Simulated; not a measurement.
# Ge2P (doublet): correlated methods under varied settings

What do other methods and options give for Ge2P (doublet) at this geometry, and how long do they take?

The runs use an electronic-structure code, Gaussian basis; the settings change from run to run.

28 further runs of the same task are left out: 15 that didn't finish, 13 set aside as unsound or not needed. Runs told in other sessions of the task aren't counted.

### 1 The system

The geometry is a PBE0/def2-TZVP stationary point (not a proven minimum). No spin-orbit coupling is included. The filled d shell of Ge may be among the frozen orbitals whatever the setting's name suggests.

3 atoms, charge 0, spin multiplicity 2.

Atoms are counted from 1 here; the program's logs count them from 0.

Bond lengths: Ge1–Ge2 2.630 Å, Ge1–P3 2.226 Å, Ge2–P3 2.226 Å. Angles: Ge2–Ge1–P3 53.8°, Ge1–Ge2–P3 53.8°, Ge1–P3–Ge2 72.4°.

### 2 NEVPT2(3,2)/cc-pVDZ

The input, in.yaml:

```yaml
crystal:
  periodic: [false, false, false]
  atoms:
    - {symbol: Ge, position_ang: [0.000000, 0.315664, 1.314888]}
    - {symbol: Ge, position_ang: [0.000000, 0.315664, -1.314888]}
    - {symbol: P, position_ang: [0.000000, -1.480598, 0.000000]}
basis:
  gaussian: {orbitals: cc-pVDZ}
magnetization: {spin_polarized: false, initial_magnetization: 1}
correlation: {method: sc_nevpt2, electrons: outside_noble_gas, active_space: {window: {electrons: 3, orbitals: 2}}}
```

Run with:

```sh
$ dft run in.yaml --threads 1 --pin off --events-out ev --progress --plain --max-ram 2393MiB
```

The log of the run:

```text
Functional definition: HF
  name "HF"
  cite "Fock, Z. Phys. 61, 126 (1930) doi:10.1007/BF01340294"
  parent pbe
  exchange = exact_x
  correlation = 0
850 factors; integrals over basis functions are off by at most 8.4e-4 eV
mean field evaluation 1: about -122216.3171 eV, gradient 1.3e1 eV
mean field evaluation 2: about -122216.4187 eV, gradient 1.3e1 eV
mean field evaluation 4: about -122217.2946 eV, gradient 1.9e0 eV
mean field evaluation 8: about -122217.3296 eV, gradient 1.6e-1 eV
mean field evaluation 16: about -122217.3305 eV, gradient 1.5e-6 eV
mean field -122217.33051229 eV, -4491.4040544445 hartree, gradient 1.5e-6 eV, S^2 0.750000; 0 other end points of the search recorded, 0 dependent functions left out
reference -122217.33051229 eV, -4491.4040544445 hartree; 40, 39 occupied and 32, 33 virtual orbitals, 850 factors
state -122217.33051229 eV, -4491.4040544445 hartree
state -122217.33051229 eV, -4491.4040544445 hartree; corrected -122224.35403235 eV, -4491.6621640461 hartree
WARN: 1 active orbitals are nearly empty or full. The corrections depend on them more than the energy does, and are more stable in an active space without them
Total energy: -122224.35403235 eV, -4491.6621640461 hartree
```

It took 11 s on 1 thread of Arm Neoverse V1, shared host.

From the report: 1 determinant; active occupations 2.00, 1.00. The report marks this result as in doubt.

### 3 MP2 on UHF/cc-pVDZ

The input, in.yaml:

```yaml
crystal:
  periodic: [false, false, false]
  atoms:
    - {symbol: Ge, position_ang: [0.000000, 0.315664, 1.314888]}
    - {symbol: Ge, position_ang: [0.000000, 0.315664, -1.314888]}
    - {symbol: P, position_ang: [0.000000, -1.480598, 0.000000]}
basis:
  gaussian: {orbitals: cc-pVDZ}
magnetization: {spin_polarized: true, initial_magnetization: 1}
correlation: {method: mp2, electrons: outside_noble_gas}
```

The command is unchanged.

The log of the run, shortened:

```text
Functional definition: HF
  name "HF"
  cite "Fock, Z. Phys. 61, 126 (1930) doi:10.1007/BF01340294"
  parent pbe
[...]
850 factors; integrals over basis functions are off by at most 8.4e-4 eV
[...]
mean field -122217.46142557 eV, -4491.4088654189 hartree, gradient 3.2e-6 eV, S^2 0.807790; 6 other end points of the search recorded, 0 dependent functions left out
33 core orbitals not correlated: weight in the atoms' cores, before any rotation towards them, 0.999 or more for the frozen orbitals, at most 0.001 for the correlated occupied ones
reference -122217.46142557 eV, -4491.4088654189 hartree; 7, 6 occupied and 32, 33 virtual orbitals, 850 factors
second order -6.84764996 eV of doubles, -0.00000000 eV of singles
Total energy: -122224.30907553 eV, -4491.6605119136 hartree
```

Run time: 8 s. Hardware: 1 thread of Arm Neoverse V1, shared host.

From the report: ⟨S²⟩ of the determinant 0.808 (pure doublet: 0.75).

### 4 CISD/cc-pVDZ

Changes to in.yaml since step 3:

```diff
@@ -8,3 +8,4 @@
   gaussian: {orbitals: cc-pVDZ}
-magnetization: {spin_polarized: true, initial_magnetization: 1}
-correlation: {method: mp2, electrons: outside_noble_gas}
+magnetization: {spin_polarized: false, initial_magnetization: 1}
+correlation: {active_space: {ras: {orbitals: [6, 1, 32], electrons: 13, max_holes: 2, max_particles: 2}, fixed_orbitals: true}}
+scf: {lower_state_search: off}
```

The command is unchanged.

The log of the run, shortened:

```text
Functional definition: HF
  name "HF"
  cite "Fock, Z. Phys. 61, 126 (1930) doi:10.1007/BF01340294"
  parent pbe
[...]
850 factors; integrals over basis functions are off by at most 8.4e-4 eV
[...]
mean field -122217.33051229 eV, -4491.4040544445 hartree, gradient 1.5e-6 eV, S^2 0.750000; 0 other end points of the search recorded, 0 dependent functions left out
reference -122217.33051229 eV, -4491.4040544445 hartree; 40, 39 occupied and 32, 33 virtual orbitals, 850 factors
state -122224.12695687 eV, -4491.6538191763 hartree
Total energy: -122224.12695687 eV, -4491.6538191763 hartree
Checks for a lower state left out: stability, starts, cluster_reference, orbital_swaps, neighbouring_geometries, increment
```

Run time: 6 s. Hardware: 1 thread of Arm Neoverse V1, shared host.

From the report: 25,069 determinants.

### 5 CISD/def2-SVP

The input, in.yaml:

```yaml
crystal:
  periodic: [false, false, false]
  atoms:
    - {symbol: Ge, position_ang: [0.000000, 0.315664, 1.314888]}
    - {symbol: Ge, position_ang: [0.000000, 0.315664, -1.314888]}
    - {symbol: P, position_ang: [0.000000, -1.480598, 0.000000]}
basis:
  gaussian: {orbitals: def2-SVP}
magnetization: {spin_polarized: false, initial_magnetization: 1}
correlation: {active_space: {ras: {orbitals: [6, 1, 42], electrons: 13, max_holes: 2, max_particles: 2}, fixed_orbitals: true}}
```

Same command.

The log of the run:

```text
Functional definition: HF
  name "HF"
  cite "Fock, Z. Phys. 61, 126 (1930) doi:10.1007/BF01340294"
  parent pbe
  exchange = exact_x
  correlation = 0
790 factors; integrals over basis functions are off by at most 7.2e-4 eV
mean field evaluation 1: about -122200.8247 eV, gradient 1.3e1 eV
mean field evaluation 2: about -122200.8448 eV, gradient 1.3e1 eV
mean field evaluation 4: about -122201.6203 eV, gradient 2.0e0 eV
mean field evaluation 8: about -122201.6512 eV, gradient 2.2e-1 eV
mean field -122201.65241604 eV, -4490.8278950346 hartree, gradient 2.4e-6 eV, S^2 0.750000; 0 other end points of the search recorded, 0 dependent functions left out
reference -122201.65241604 eV, -4490.8278950346 hartree; 40, 39 occupied and 42, 43 virtual orbitals, 790 factors
state -122208.47392904 eV, -4491.0785810136 hartree
Total energy: -122208.47392904 eV, -4491.0785810136 hartree
```

Wall time 8.5 s (1 thread of Arm Neoverse V1, shared host).

From the report: 42,781 determinants.

### 6 The runs in one table

Where basis and cores are those of an earlier UCCSDT(Q)/cc-pVDZ run (-122225.6095 eV), and the records show the same count of frozen orbitals and kind of state, the miss against it is given; a blank cell means that this couldn't be shown. † marks a result that the program doubts.

```tsv
level	correlated	functions	energy (eV)	from UCCSDT(Q) (meV)	time
NEVPT2(3,2)/cc-pVDZ †	outside noble gas	72	-122224.3540	1255.5	11 s
MP2 on UHF/cc-pVDZ	outside noble gas	72	-122224.3091	1300.4	8 s
CISD/cc-pVDZ	outside noble gas	72	-122224.1270	1482.6	6 s
CISD/def2-SVP	outside noble gas	82	-122208.4739		8.5 s
```

### 7 Outcome

| quantity | value |
| --- | --- |
| runs | 4 |
| quickest | CISD/cc-pVDZ, 6 s |
| slowest | NEVPT2(3,2)/cc-pVDZ †, 11 s |

**Reading.** Total energies in different bases, with other cores or another treatment of relativity can't be set against each other. «valence» and «outside noble gas» are the program's key words; the logs give how many orbitals each freezes, and for Ga to Kr the 3d shell needn't follow the word's plain sense. The times lie within a factor of two. Among the correlated runs with a miss given, it spans +1255 to +1483 meV.
